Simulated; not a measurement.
# C10H14O4: one molecule under many settings, part 2 of 2

Gaussian basis; the settings change from run to run.

### 8 wB97M-V/def2-SVPD

Set apart from the defaults: a grid of angular degree 23.

Contents of in.yaml:

```yaml
crystal:
  periodic: [false, false, false]
  atoms:
    - {symbol: C, position_ang: [-3.663356, -0.714488, -0.981516]}
    - {symbol: C, position_ang: [-2.594728, -0.662777, -0.192106]}
    - {symbol: C, position_ang: [-2.496441, -1.353588, 1.128278]}
    - {symbol: C, position_ang: [-1.432037, 0.130104, -0.687194]}
    - {symbol: O, position_ang: [-1.369694, 0.665232, -1.763468]}
    - {symbol: O, position_ang: [-0.458847, 0.165706, 0.238619]}
    - {symbol: C, position_ang: [0.813271, 0.809066, -0.029393]}
    - {symbol: C, position_ang: [0.628783, 2.286686, -0.314478]}
    - {symbol: C, position_ang: [1.612703, 0.579575, 1.265432]}
    - {symbol: C, position_ang: [2.761982, -0.385337, 1.061997]}
    - {symbol: O, position_ang: [2.346931, -1.558484, 0.369732]}
    - {symbol: C, position_ang: [1.736291, -1.368298, -0.818267]}
    - {symbol: O, position_ang: [1.409068, -2.307578, -1.480745]}
    - {symbol: C, position_ang: [1.496087, 0.073175, -1.182593]}
    - {symbol: H, position_ang: [-3.665749, -0.197296, -1.933035]}
    - {symbol: H, position_ang: [-4.546270, -1.274150, -0.695663]}
    - {symbol: H, position_ang: [-1.660521, -2.057232, 1.139864]}
    - {symbol: H, position_ang: [-3.415335, -1.900580, 1.341156]}
    - {symbol: H, position_ang: [-2.319780, -0.640035, 1.936653]}
    - {symbol: H, position_ang: [0.079777, 2.448896, -1.239311]}
    - {symbol: H, position_ang: [1.609186, 2.762168, -0.392510]}
    - {symbol: H, position_ang: [0.088148, 2.758825, 0.509188]}
    - {symbol: H, position_ang: [0.930013, 0.187339, 2.020662]}
    - {symbol: H, position_ang: [2.008297, 1.525982, 1.641920]}
    - {symbol: H, position_ang: [3.160869, -0.732271, 2.014713]}
    - {symbol: H, position_ang: [3.584322, 0.086372, 0.512038]}
    - {symbol: H, position_ang: [2.457159, 0.559072, -1.380382]}
    - {symbol: H, position_ang: [0.899881, 0.113915, -2.089613]}
basis:
  gaussian: {orbitals: def2-SVPD, final_grid: {core_spheres: 8, valence_spheres: 7, degree: 23}}
hamiltonian: {xc: {name: wB97M-V}}
output: {forces: true}
```

Launch:

```sh
dft run in.yaml --threads 11 --pin off --events-out ev --progress --plain --max-ram 166912MiB --backend cuda --devices 0, --max-vram 75GiB
```

Log, shortened:

```text
Functional definition: wB97M-V
  name "wB97M-V"
  cite "Mardirossian & Head-Gordon, J. Chem. Phys. 144, 214110 (2016) doi:10.1063/1.4952647"
  cite "Becke, J. Chem. Phys. 107, 8554 (1997) doi:10.1063/1.475007"
  cite "Vydrov & Van Voorhis, J. Chem. Phys. 133, 244103 (2010) doi:10.1063/1.3521275"
  # Of w^i u^j: cxij and so on, Table III.
[...]
  gx(w, u) = 1 - cx + cx01*u + cx10*w
  gss(w, u) = css00 + css04*u^4 + css10*w + css20*w^2 + css43*w^4*u^3
  gos(w, u) = cos00 + cos10*w + (cos20 + cos21*u)*w^2 + (cos60 + cos61*u)*w^6
[...]
      + integral(e_c_pw_mod_opposite_spin*gos(b97_w_opposite, b97_u_opposite)) + vv10(b, c)
3326 factors; their error is unknown
1159 factors; integrals over basis functions are off by at most 1.3e-5 eV
[...]
Atom 18 at    -2.319780    -0.640035     1.936653 Å, force     0.035284     0.135266     0.140900 eV/Å
Atom 19 at     0.079777     2.448896    -1.239311 Å, force    -0.088428     0.044337    -0.165110 eV/Å
Atom 20 at     1.609186     2.762168    -0.392510 Å, force     0.168058     0.075257    -0.014768 eV/Å
Atom 21 at     0.088148     2.758825     0.509188 Å, force    -0.087294     0.075020     0.142581 eV/Å
Atom 22 at     0.930013     0.187339     2.020662 Å, force    -0.108591    -0.068506     0.126745 eV/Å
Atom 23 at     2.008297     1.525982     1.641920 Å, force     0.077618     0.155495     0.074605 eV/Å
Atom 24 at     3.160869    -0.732271     2.014713 Å, force     0.065636    -0.040874     0.134742 eV/Å
Atom 25 at     3.584322     0.086372     0.512038 Å, force     0.130028     0.073052    -0.082998 eV/Å
Atom 26 at     2.457159     0.559072    -1.380382 Å, force     0.147565     0.084011    -0.050123 eV/Å
Atom 27 at     0.899881     0.113915    -2.089613 Å, force    -0.101117    -0.003203    -0.179819 eV/Å
Dipole moment:     0.181528     0.756113     0.721845 e Å
```

It took 3.1 s on 1 × H100 with 11 threads of AMD EPYC 7R13, shared host.

Largest force 0.489 eV/Å, dipole 5.10 D.

### 9 CCSD(T)/aug-cc-pVDZ

Set apart from the defaults: density fitting with cc-pVTZ-jkfit, a grid of angular degree 11, 1 DIIS vectors, high accuracy.

Changes to in.yaml since step 8:

```diff
@@ -32,4 +32,5 @@
 basis:
-  gaussian: {orbitals: def2-SVPD, final_grid: {core_spheres: 8, valence_spheres: 7, degree: 23}}
-hamiltonian: {xc: {name: wB97M-V}}
-output: {forces: true}
+  gaussian: {orbitals: aug-cc-pVDZ, fitting: {mean_field: cc-pVTZ-jkfit}, final_grid: {core_spheres: 5, valence_spheres: 4, degree: 11}}
+hamiltonian: {xc: {name: HF}}
+correlation: {method: ccsd_t, diis_vectors: 1}
+accuracy: high
```

Launched as before.

Log, shortened:

```text
Functional definition: HF
  name "HF"
  cite "Fock, Z. Phys. 61, 126 (1930) doi:10.1007/BF01340294"
  parent pbe
[...]
1526 factors; integrals over basis functions are off by at most 1.6e-1 eV
[...]
mean field -18677.47075257 eV, -686.3843901126 hartree, gradient 2.7e-8 eV, S^2 0.000000; 0 other end points of the search recorded, 0 dependent functions left out; unrestricted orbitals would lower it
14 core orbitals not correlated: weight in the atoms' cores, before any rotation towards them, 1.000 or more for the frozen orbitals, at most 0.000 for the correlated occupied ones
reference -18677.47075257 eV, -686.3843901126 hartree; 39, 39 occupied and 395, 395 virtual orbitals, 1526 factors
second order -59.41422925 eV of doubles, -0.00000000 eV of singles
cycle   1  -59.81294045 eV  change   -4.0e-1 eV  update   2.0e-1
[...]
cycle  33  -61.85506721 eV  change  -7.1e-10 eV  update   7.6e-9
perturbative correction -2.47375871 eV, -0.0909089559 hartree
Total energy: -18741.79957849 eV, -688.7484308614 hartree
```

Wall time 2.8 min (1 × H100 with 11 threads of AMD EPYC 7R13, shared host).

T1 0.015.

### 10 HF/cc-pVTZ-DK

Set apart from the defaults: charge +1, multiplicity 2, a grid of angular degree 47.

Changes to in.yaml since step 9:

```diff
@@ -32,5 +32,5 @@
 basis:
-  gaussian: {orbitals: aug-cc-pVDZ, fitting: {mean_field: cc-pVTZ-jkfit}, final_grid: {core_spheres: 5, valence_spheres: 4, degree: 11}}
+  gaussian: {orbitals: cc-pVTZ-DK, final_grid: {core_spheres: 20, valence_spheres: 16, degree: 47}}
+total_charge: 1
+magnetization: {spin_polarized: true, initial_magnetization: 1}
 hamiltonian: {xc: {name: HF}}
-correlation: {method: ccsd_t, diis_vectors: 1}
-accuracy: high
```

Same command.

Log:

```text
Functional definition: HF
  name "HF"
  cite "Fock, Z. Phys. 61, 126 (1930) doi:10.1007/BF01340294"
  parent pbe
  exchange = exact_x
  correlation = 0
3856 factors; their error is unknown
mean field evaluation 1: about -18669.9795 eV, gradient 5.2e1 eV
mean field evaluation 2: about -18679.3225 eV, gradient 3.0e1 eV
mean field evaluation 4: about -18682.4729 eV, gradient 2.8e0 eV
mean field evaluation 8: about -18682.5539 eV, gradient 3.3e-1 eV
mean field evaluation 16: about -18682.5781 eV, gradient 5.5e-2 eV
mean field evaluation 32: about -18682.5767 eV, gradient 1.1e0 eV
mean field evaluation 64: about -18682.5090 eV, gradient 8.8e-1 eV
mean field evaluation 96: about -18681.7282 eV, gradient 5.5e-1 eV
mean field evaluation 128: about -18682.6866 eV, gradient 7.0e-2 eV
mean field -18682.68668859 eV, -686.5760722256 hartree, gradient 2.7e-5 eV, S^2 0.843564; 1 other end points of the search recorded, 0 dependent functions left out
reference -18682.68668859 eV, -686.5760722256 hartree; 53, 52 occupied and 563, 564 virtual orbitals, 3856 factors
Total energy: -18682.68668859 eV, -686.5760722256 hartree
Relativity: scalar
```

It took 10 s on 1 × H100 with 11 threads of AMD EPYC 7R13, shared host.

⟨S²⟩ 0.844.

### 11 The runs in one table

```tsv
level	charge	multiplicity	geometry	functions	energy (eV)	time
LC-wPBE/def2-TZVPP	0	1	relaxed	630	-18782.225	3 s
BHLYP/6-31G	0	1	relaxed	154	-18770.015	7.5 s
rPW86-PBE/aug-pcseg-2	0	1	shaken	966	-18827.796	8.5 s
RPA/def2-SVP	-1	2	shaken	266	-18722.245	13 s
r2SCAN/aug-cc-pVDZ	1	2	relaxed	448	-18766.012	22 s
HSE06/x2c-TZVPPall	0	1	relaxed	630	-18781.527	3.8 s
wB97M-V/def2-SVPD	0	1	relaxed	404	-18767.055	3.1 s
CCSD(T)/aug-cc-pVDZ	0	1	relaxed	448	-18741.800	2.8 min
HF/cc-pVTZ-DK	1	2	relaxed	616	-18682.687	10 s
```

### 12 Results

What follows sums up all 2 parts.

| quantity | value |
| --- | --- |
| runs | 9 |
| quickest | LC-wPBE/def2-TZVPP, 3 s |
| slowest | CCSD(T)/aug-cc-pVDZ, 2.8 min |
| spread of total energies, same state and geometry | 40.4 eV |
| dipole, same state and geometry | 4.91 to 5.40 D |

**Reading.** Run time spans a factor of 56, from LC-wPBE/def2-TZVPP to CCSD(T)/aug-cc-pVDZ. The jobs differ in tasks and options as well as level. Total energies at one charge and spin differ by 40 eV between levels, so only differences within one level mean anything. At the PBE0-D4/def2-TZVP geometry and in the same state, runs without warnings or point charges leave forces up to 2.41 eV/Å (BHLYP/6-31G), against 12.3 eV/Å where the atoms were moved. At that geometry and state the dipole changes by 10 % between the lowest and highest value.
